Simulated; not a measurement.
# GeH4+ (doublet): correlated methods under varied settings at distance Ge1–H3 = 3.372 Å

What do other methods and options give for GeH4+ (doublet) at this geometry, and how long do they take?

Program: an electronic-structure code, Gaussian basis. Level of theory: the settings change from run to run. These are calculated values, not measurements.

18 further runs of the same task are left out: 14 that didn't finish, 4 set aside as unsound or not needed.

**1. What is computed**

The geometry derives from a PBE0/def2-TZVP stationary point (not a proven minimum). One bond is set to the value named and the two fragments are kept rigid. No spin-orbit coupling is included. The filled d shell of Ge may be among the frozen orbitals whatever the setting's name suggests; the logs give the count.

5 atoms, charge 1, spin multiplicity 2.

Atoms are counted from 1 here; the program's logs count them from 0.

Bond lengths: Ge1–H2 1.565 Å, Ge1–H4 1.565 Å, Ge1–H5 1.565 Å. Angles: H2–Ge1–H4 97.5°, H2–Ge1–H5 137.7°, H4–Ge1–H5 97.5°.

As a file:

```
Ge    0.0086    0.0156   -0.0157
H     0.5699    1.0495    1.0169
H    -1.2189   -2.2025    2.2077
H    -0.5506    1.0464   -1.0525
H     0.5764   -1.0194   -1.0436
```

**2. CCSD(T) on UHF/STO-3G**

in.yaml reads:

```yaml
crystal:
  periodic: [false, false, false]
  atoms:
    - {symbol: Ge, position_ang: [0.008646, 0.015623, -0.015660]}
    - {symbol: H, position_ang: [0.569949, 1.049548, 1.016931]}
    - {symbol: H, position_ang: [-1.218928, -2.202490, 2.207720]}
    - {symbol: H, position_ang: [-0.550578, 1.046440, -1.052478]}
    - {symbol: H, position_ang: [0.576429, -1.019430, -1.043568]}
basis:
  gaussian: {orbitals: STO-3G}
total_charge: 1
magnetization: {spin_polarized: true, initial_magnetization: 1}
correlation: {method: ccsd_t, electrons: outside_noble_gas}
```

Launch:

```bash
> dft run in.yaml --threads 1 --pin off --events-out ev --progress --plain --max-ram 2393MiB
```

Output:

```text
Functional definition: HF
  name "HF"
  cite "Fock, Z. Phys. 61, 126 (1930) doi:10.1007/BF01340294"
  parent pbe
  exchange = exact_x
  correlation = 0
229 factors; integrals over basis functions are off by at most 1.9e-5 eV
mean field evaluation 1: about -55880.8239 eV, gradient 7.7e0 eV
mean field evaluation 2: about -55880.8215 eV, gradient 7.7e0 eV
mean field evaluation 4: about -55882.8748 eV, gradient 5.2e-1 eV
mean field evaluation 8: about -55882.8813 eV, gradient 2.3e-6 eV
mean field evaluation 16: about -55882.8858 eV, gradient 1.2e-2 eV
mean field evaluation 32: about -55879.7811 eV, gradient 3.3e0 eV
mean field evaluation 64: about -55876.0431 eV, gradient 1.3e0 eV
mean field evaluation 96: about -55879.7118 eV, gradient 5.3e-4 eV
mean field -55882.88131234 eV, -2053.6580094509 hartree, gradient 3.6e-6 eV, S^2 0.750036; 5 other end points of the search recorded, 0 dependent functions left out
determinant -55882.88131234 eV, -2053.6580094509 hartree, with singles and doubles -55884.51916470 eV, -2053.7181994152 hartree
determinant -55879.98596412 eV, -2053.5516073666 hartree, with singles and doubles -55881.24243096 eV, -2053.5977816712 hartree
determinant -55879.71181690 eV, -2053.5415326421 hartree, with singles and doubles -55880.94857914 eV, -2053.5869828160 hartree
determinant -55879.67008591 eV, -2053.5399990563 hartree, with singles and doubles -55880.91062580 eV, -2053.5855880565 hartree
14 core orbitals not correlated: weight in the atoms' cores, before any rotation towards them, 0.972 or more for the frozen orbitals, at most 0.012 for the correlated occupied ones
reference -55882.88131234 eV, -2053.6580094509 hartree; 4, 3 occupied and 4, 5 virtual orbitals, 229 factors
second order -1.04992969 eV of doubles, -0.00000000 eV of singles
cycle   1  -1.63785506 eV  change   -2.7e-6 eV  update   1.5e-4
cycle   2  -1.63785591 eV  change   -8.5e-7 eV  update   1.2e-4
cycle   3  -1.63785685 eV  change   -9.4e-7 eV  update   5.7e-5
cycle   4  -1.63786215 eV  change   -5.3e-6 eV  update   2.8e-5
cycle   5  -1.63787016 eV  change   -8.0e-6 eV  update   1.5e-5
cycle   6  -1.63786665 eV  change    3.5e-6 eV  update   5.8e-6
perturbative correction -0.01315752 eV, -0.0004835301 hartree
Total energy: -55884.53233651 eV, -2053.7186834700 hartree
```

Run time: 0.36 s. Hardware: 1 thread of Arm Neoverse V2, shared host.

From the report: ⟨S²⟩ of the determinant 0.750 (pure doublet: 0.75); correlation -1.6510 eV; T1 0.007; largest double amplitude 0.08.

**3. CCSD(T)/def2-mTZVP**

in.yaml, as its differences from that of step 2:

```diff
@@ -9,5 +9,6 @@
 basis:
-  gaussian: {orbitals: STO-3G}
+  gaussian: {orbitals: def2-mTZVP, fitting: {mean_field: def2-universal-jkfit}}
 total_charge: 1
-magnetization: {spin_polarized: true, initial_magnetization: 1}
-correlation: {method: ccsd_t, electrons: outside_noble_gas}
+magnetization: {spin_polarized: false, initial_magnetization: 1}
+hamiltonian: {xc: {name: PBE0}}
+correlation: {method: ccsd_t, electrons: outside_noble_gas, diis_vectors: 1}
```

The command is unchanged.

Output:

```text
Functional definition: PBE0
  name "PBE0"
  cite "Adamo & Barone, J. Chem. Phys. 110, 6158 (1999) doi:10.1063/1.478522"
  cite "Perdew, Burke & Ernzerhof, Phys. Rev. Lett. 77, 3865 (1996) doi:10.1103/PhysRevLett.77.3865"
  parent pbe
  parameter a = 0.25
  parameter kappa = 0.804
  parameter beta = 0.06672455060314922
  exchange = (1 - a)*pbe_x(kappa = kappa, mu = beta*pi^2/3) + a*exact_x
  correlation = pbe_c(beta = beta)
338 factors; integrals over basis functions are off by at most 1.4e0 eV
mean field evaluation 1: about -56557.5352 eV, gradient 1.6e1 eV
mean field evaluation 2: about -56557.5339 eV, gradient 1.6e1 eV
mean field evaluation 4: about -56562.5190 eV, gradient 5.6e0 eV
mean field evaluation 8: about -56557.3639 eV, gradient 9.2e0 eV
mean field evaluation 16: about -56551.7769 eV, gradient 2.1e1 eV
mean field -56562.76544812 eV, -2078.6432905989 hartree, gradient 6.4e-6 eV, S^2 0.750000; 1 other end points of the search recorded, 0 dependent functions left out
mean field evaluation 32: about -56524.1554 eV, gradient 3.4e0 eV
14 core orbitals not correlated: weight in the atoms' cores, before any rotation towards them, 0.999 or more for the frozen orbitals, at most 0.000 for the correlated occupied ones
reference -56524.00858763 eV, -2077.2190022464 hartree; 4, 3 occupied and 30, 31 virtual orbitals, 338 factors
second order -2.08142920 eV of doubles, -0.23786979 eV of singles
cycle   1  -2.70255655 eV  change   -3.9e-1 eV  update   6.0e-2
cycle   2  -2.91433323 eV  change   -2.1e-1 eV  update   2.7e-2
cycle   3  -2.92365416 eV  change   -9.3e-3 eV  update   6.5e-3
cycle   4  -2.92345257 eV  change    2.0e-4 eV  update   2.5e-3
cycle   5  -2.92121550 eV  change    2.2e-3 eV  update   7.7e-4
cycle   6  -2.92027864 eV  change    9.4e-4 eV  update   3.0e-4
cycle   7  -2.91993719 eV  change    3.4e-4 eV  update   1.3e-4
cycle   8  -2.91984010 eV  change    9.7e-5 eV  update   7.0e-5
cycle   9  -2.91979937 eV  change    4.1e-5 eV  update   4.4e-5
cycle  10  -2.91980527 eV  change   -5.9e-6 eV  update   2.6e-5
cycle  11  -2.91981499 eV  change   -9.7e-6 eV  update   1.5e-5
cycle  12  -2.91982393 eV  change   -8.9e-6 eV  update   8.0e-6
cycle  13  -2.91982696 eV  change   -3.0e-6 eV  update   4.7e-6
perturbative correction -0.05828502 eV, -0.0021419351 hartree
Total energy: -56526.98669961 eV, -2077.3284458430 hartree
```

Run time: 1.8 s. Hardware: 1 thread of Arm Neoverse V2, shared host.

From the report: correlation -2.9781 eV; T1 0.041; largest double amplitude 0.05. The orbitals are Kohn-Sham ones, so correlation energy and T1 don't compare with those on Hartree-Fock orbitals.

**4. CISDT/STO-3G**

in.yaml, as its differences from that of step 3:

```diff
@@ -9,6 +9,7 @@
 basis:
-  gaussian: {orbitals: def2-mTZVP, fitting: {mean_field: def2-universal-jkfit}}
+  gaussian: {orbitals: STO-3G}
 total_charge: 1
 magnetization: {spin_polarized: false, initial_magnetization: 1}
-hamiltonian: {xc: {name: PBE0}}
-correlation: {method: ccsd_t, electrons: outside_noble_gas, diis_vectors: 1}
+correlation: {active_space: {ras: {orbitals: [17, 1, 4], electrons: 35, max_holes: 3, max_particles: 3}, fixed_orbitals: true}}
+accuracy: high
+scf: {lower_state_search: light}
```

The command is unchanged.

Output:

```text
Functional definition: HF
  name "HF"
  cite "Fock, Z. Phys. 61, 126 (1930) doi:10.1007/BF01340294"
  parent pbe
  exchange = exact_x
  correlation = 0
282 factors; integrals over basis functions are off by at most 1.4e-8 eV
mean field evaluation 1: about -55880.1388 eV, gradient 9.3e0 eV
mean field evaluation 2: about -55880.1402 eV, gradient 9.3e0 eV
mean field evaluation 4: about -55880.9350 eV, gradient 6.6e0 eV
mean field evaluation 8: about -55882.6668 eV, gradient 2.5e0 eV
mean field evaluation 16: about -55882.8813 eV, gradient 1.8e-8 eV
mean field -55882.88129723 eV, -2053.6580088957 hartree, gradient 1.8e-8 eV, S^2 0.750000; 1 other end points of the search recorded, 0 dependent functions left out
reference -55882.88129723 eV, -2053.6580088957 hartree; 18, 17 occupied and 4, 5 virtual orbitals, 282 factors
state -55884.59127696 eV, -2053.7208494920 hartree
Total energy: -55884.59127696 eV, -2053.7208494920 hartree
```

Run time: 1.4 s. Hardware: 1 thread of Arm Neoverse V2, shared host.

From the report: 138,144 determinants.

**5. CCSD on ROHF/6-31G**

in.yaml, as its differences from that of step 4:

```diff
@@ -9,7 +9,5 @@
 basis:
-  gaussian: {orbitals: STO-3G}
+  gaussian: {orbitals: 6-31G}
 total_charge: 1
 magnetization: {spin_polarized: false, initial_magnetization: 1}
-correlation: {active_space: {ras: {orbitals: [17, 1, 4], electrons: 35, max_holes: 3, max_particles: 3}, fixed_orbitals: true}}
-accuracy: high
-scf: {lower_state_search: light}
+correlation: {method: ccsd, electrons: outside_noble_gas, diis_vectors: 12}
```

The command is unchanged.

Output:

```text
Functional definition: HF
  name "HF"
  cite "Fock, Z. Phys. 61, 126 (1930) doi:10.1007/BF01340294"
  parent pbe
  exchange = exact_x
  correlation = 0
379 factors; integrals over basis functions are off by at most 4.0e-4 eV
mean field evaluation 1: about -56511.1920 eV, gradient 9.4e0 eV
mean field evaluation 2: about -56511.1937 eV, gradient 9.4e0 eV
mean field evaluation 4: about -56515.0069 eV, gradient 3.1e0 eV
mean field evaluation 8: about -56515.0909 eV, gradient 5.5e-2 eV
mean field evaluation 16: about -56515.0061 eV, gradient 3.1e0 eV
mean field evaluation 32: about -56493.4677 eV, gradient 8.1e0 eV
mean field evaluation 64: about -56493.3818 eV, gradient 8.0e-4 eV
mean field evaluation 96: about -56495.9630 eV, gradient 2.4e-1 eV
mean field -56515.08987237 eV, -2076.8912455059 hartree, gradient 1.5e-6 eV, S^2 0.750000; 1 other end points of the search recorded, 0 dependent functions left out
mean field evaluation 128: about -56515.0910 eV, gradient 1.4e-3 eV
14 core orbitals not correlated: weight in the atoms' cores, before any rotation towards them, 0.998 or more for the frozen orbitals, at most 0.001 for the correlated occupied ones
reference -56515.08987237 eV, -2076.8912455059 hartree; 4, 3 occupied and 19, 20 virtual orbitals, 379 factors
second order -1.40390277 eV of doubles, -0.00004744 eV of singles
cycle   1  -1.78539500 eV  change   -3.8e-1 eV  update   5.7e-2
cycle   2  -2.00255760 eV  change   -2.2e-1 eV  update   2.4e-2
cycle   3  -2.00614599 eV  change   -3.6e-3 eV  update   3.8e-3
cycle   4  -2.00710518 eV  change   -9.6e-4 eV  update   1.1e-3
cycle   5  -2.00688395 eV  change    2.2e-4 eV  update   5.1e-4
cycle   6  -2.00675381 eV  change    1.3e-4 eV  update   2.8e-4
cycle   7  -2.00695784 eV  change   -2.0e-4 eV  update   1.7e-4
cycle   8  -2.00685886 eV  change    9.9e-5 eV  update   8.7e-5
cycle   9  -2.00686330 eV  change   -4.4e-6 eV  update   4.0e-5
cycle  10  -2.00688824 eV  change   -2.5e-5 eV  update   2.1e-5
cycle  11  -2.00688081 eV  change    7.4e-6 eV  update   1.3e-5
cycle  12  -2.00687625 eV  change    4.6e-6 eV  update   4.9e-6
Total energy: -56517.09674862 eV, -2076.9649968477 hartree
```

Wall time 0.81 s (1 thread of Arm Neoverse V2, shared host).

From the report: correlation -2.0069 eV; T1 0.010; largest double amplitude 0.05.

**6. MRCISD+Q(5,3)/def2-mTZVP**

in.yaml, as its differences from that of step 5:

```diff
@@ -9,5 +9,6 @@
 basis:
-  gaussian: {orbitals: 6-31G}
+  gaussian: {orbitals: def2-mTZVP}
 total_charge: 1
 magnetization: {spin_polarized: false, initial_magnetization: 1}
-correlation: {method: ccsd, electrons: outside_noble_gas, diis_vectors: 12}
+correlation: {method: fic_mrcisd_q, electrons: outside_noble_gas, active_space: {window: {electrons: 5, orbitals: 3}}}
+accuracy: high
```

Launched as before.

Output:

```text
Functional definition: HF
  name "HF"
  cite "Fock, Z. Phys. 61, 126 (1930) doi:10.1007/BF01340294"
  parent pbe
  exchange = exact_x
  correlation = 0
871 factors; integrals over basis functions are off by at most 4.7e-9 eV
mean field evaluation 1: about -56520.3643 eV, gradient 1.1e1 eV
mean field evaluation 2: about -56520.5603 eV, gradient 1.1e1 eV
mean field evaluation 4: about -56524.4199 eV, gradient 3.5e0 eV
mean field evaluation 8: about -56524.4864 eV, gradient 1.1e0 eV
mean field evaluation 16: about -56524.5285 eV, gradient 2.4e-8 eV
mean field -56524.52849227 eV, -2077.2381083894 hartree, gradient 1.2e-8 eV, S^2 0.750000; 1 other end points of the search recorded, 0 dependent functions left out
reference -56524.52849227 eV, -2077.2381083894 hartree; 18, 17 occupied and 30, 31 virtual orbitals, 871 factors
state -56524.52849227 eV, -2077.2381083894 hartree
contracted CI cycle   1: correlation 0.00000000 eV, 0.0000000000 hartree, residual 1.12e1 eV
contracted CI cycle   2: correlation -2.36191340 eV, -0.0867987166 hartree, residual 2.62e0 eV
contracted CI cycle   3: correlation -2.49682982 eV, -0.0917568034 hartree, residual 7.93e-1 eV
contracted CI cycle   4: correlation -2.50854886 eV, -0.0921874701 hartree, residual 2.42e-1 eV
contracted CI cycle   5: correlation -2.50962659 eV, -0.0922270762 hartree, residual 8.11e-2 eV
contracted CI cycle   6: correlation -2.50974121 eV, -0.0922312883 hartree, residual 2.60e-2 eV
contracted CI cycle   7: correlation -2.50975471 eV, -0.0922317842 hartree, residual 8.73e-3 eV
contracted CI cycle   8: correlation -2.50975599 eV, -0.0922318313 hartree, residual 3.07e-3 eV
contracted CI cycle   9: correlation -2.50975621 eV, -0.0922318394 hartree, residual 1.36e-3 eV
contracted CI cycle  10: correlation -2.50975625 eV, -0.0922318410 hartree, residual 6.82e-4 eV
contracted CI cycle  11: correlation -2.50975626 eV, -0.0922318413 hartree, residual 2.88e-4 eV
contracted CI cycle  12: correlation -2.50975626 eV, -0.0922318414 hartree, residual 1.04e-4 eV
contracted CI cycle  13: correlation -2.50975626 eV, -0.0922318414 hartree, residual 4.27e-5 eV
contracted CI cycle  14: correlation -2.50975626 eV, -0.0922318414 hartree, residual 1.51e-5 eV
contracted CI cycle  15: correlation -2.50975626 eV, -0.0922318414 hartree, residual 4.73e-6 eV
contracted CI cycle  16: correlation -2.50975626 eV, -0.0922318414 hartree, residual 1.75e-6 eV
state -56524.52849227 eV, -2077.2381083894 hartree; corrected -56527.21233731 eV, -2077.3367378753 hartree
WARN: 2 active orbitals are nearly empty or full. The corrections depend on them more than the energy does, and are more stable in an active space without them
Total energy: -56527.21233731 eV, -2077.3367378753 hartree
```

It took 1.6 s on 1 thread of Arm Neoverse V2, shared host.

From the report: 2 determinants; active occupations 2.00, 2.00, 1.00. The report marks this result as in doubt.

**7. NEVPT2(1,4)/6-31G***

in.yaml, as its differences from that of step 6:

```diff
@@ -9,6 +9,6 @@
 basis:
-  gaussian: {orbitals: def2-mTZVP}
+  gaussian: {orbitals: "6-31G*"}
 total_charge: 1
 magnetization: {spin_polarized: false, initial_magnetization: 1}
-correlation: {method: fic_mrcisd_q, electrons: outside_noble_gas, active_space: {window: {electrons: 5, orbitals: 3}}}
-accuracy: high
+correlation: {method: sc_nevpt2, electrons: valence, active_space: {window: {electrons: 1, orbitals: 4}}}
+scf: {lower_state_search: off}
```

Launched as before.

Output:

```text
Functional definition: HF
  name "HF"
  cite "Fock, Z. Phys. 61, 126 (1930) doi:10.1007/BF01340294"
  parent pbe
  exchange = exact_x
  correlation = 0
these checks for a lower state are left out or cut short: stability, starts, cluster_reference, orbital_swaps, neighbouring_geometries, increment
439 factors; integrals over basis functions are off by at most 4.1e-4 eV
mean field evaluation 1: about -56512.5254 eV, gradient 1.1e1 eV
mean field evaluation 2: about -56512.5387 eV, gradient 1.1e1 eV
mean field evaluation 4: about -56516.6595 eV, gradient 3.5e0 eV
mean field evaluation 8: about -56516.7279 eV, gradient 9.7e-1 eV
mean field evaluation 16: about -56516.7597 eV, gradient 9.7e-7 eV
mean field -56516.75968857 eV, -2076.9526101195 hartree, gradient 9.7e-7 eV, S^2 0.750000; 0 other end points of the search recorded, 0 dependent functions left out
reference -56516.75968857 eV, -2076.9526101195 hartree; 18, 17 occupied and 25, 26 virtual orbitals, 439 factors
state -56516.75968857 eV, -2076.9526101195 hartree
state -56516.75968857 eV, -2076.9526101195 hartree; corrected -56523.22235776 eV, -2077.1901088316 hartree
WARN: 3 active orbitals are nearly empty or full. The corrections depend on them more than the energy does, and are more stable in an active space without them
Total energy: -56523.22235776 eV, -2077.1901088316 hartree
Checks for a lower state left out: stability, starts, cluster_reference, orbital_swaps, neighbouring_geometries, increment
```

It took 0.63 s on 1 thread of Arm Neoverse V2, shared host.

From the report: 4 determinants; active occupations 1.00, 0.00, 0.00, 0.00. The report marks this result as in doubt.

**8. CASSCF(3,3)/STO-3G**

in.yaml, as its differences from that of step 7:

```diff
@@ -9,6 +9,7 @@
 basis:
-  gaussian: {orbitals: "6-31G*"}
+  gaussian: {orbitals: STO-3G}
 total_charge: 1
 magnetization: {spin_polarized: false, initial_magnetization: 1}
-correlation: {method: sc_nevpt2, electrons: valence, active_space: {window: {electrons: 1, orbitals: 4}}}
-scf: {lower_state_search: off}
+hamiltonian: {pseudopotentials: {relativity: scalar}}
+correlation: {active_space: {window: {electrons: 3, orbitals: 3}, states: [{multiplicity: 2, weights: [1, 0.5]}]}}
+output: {forces: true}
```

Same command.

Output:

```text
Functional definition: HF
  name "HF"
  cite "Fock, Z. Phys. 61, 126 (1930) doi:10.1007/BF01340294"
  parent pbe
  exchange = exact_x
  correlation = 0
268 factors; integrals over basis functions are off by at most 3.4e-8 eV
mean field evaluation 1: about -56337.0724 eV, gradient 9.3e0 eV
mean field evaluation 2: about -56337.0708 eV, gradient 9.3e0 eV
mean field evaluation 4: about -56338.4248 eV, gradient 6.2e0 eV
mean field evaluation 8: about -56339.7676 eV, gradient 2.9e0 eV
mean field evaluation 16: about -56338.8845 eV, gradient 7.0e0 eV
mean field -56340.06936560 eV, -2070.4593605151 hartree, gradient 2.0e-6 eV, S^2 0.750000; 1 other end points of the search recorded, 0 dependent functions left out
reference -56340.06936560 eV, -2070.4593605151 hartree; 18, 17 occupied and 4, 5 virtual orbitals, 268 factors
state -56340.06167862 eV, -2070.4590780239 hartree
state -56336.73903814 eV, -2070.3369732386 hartree
the calculation of the forces begins
Total energy: -56338.95413179 eV, -2070.4183764288 hartree
Relativity: scalar
Atom 0 at     0.008646     0.015623    -0.015660 Å, force     1.461671     2.158358    -2.162643 eV/Å
Atom 1 at     0.569949     1.049548     1.016931 Å, force    -0.634575    -1.972547    -0.673960 eV/Å
Atom 2 at    -1.218928    -2.202490     2.207720 Å, force     0.031358     0.068206    -0.068388 eV/Å
Atom 3 at    -0.550578     1.046440    -1.052478 Å, force    -0.215571    -0.934063     0.937229 eV/Å
Atom 4 at     0.576429    -1.019430    -1.043568 Å, force    -0.642883     0.680046     1.967762 eV/Å
Dipole moment:    -0.021983     0.010988    -0.011102 e Å
```

Wall time 0.24 s (1 thread of Arm Neoverse V2, shared host).

From the report: 9 determinants; active occupations (of the averaged states) 1.67, 1.01, 0.33.

[end of part 1 of 2]
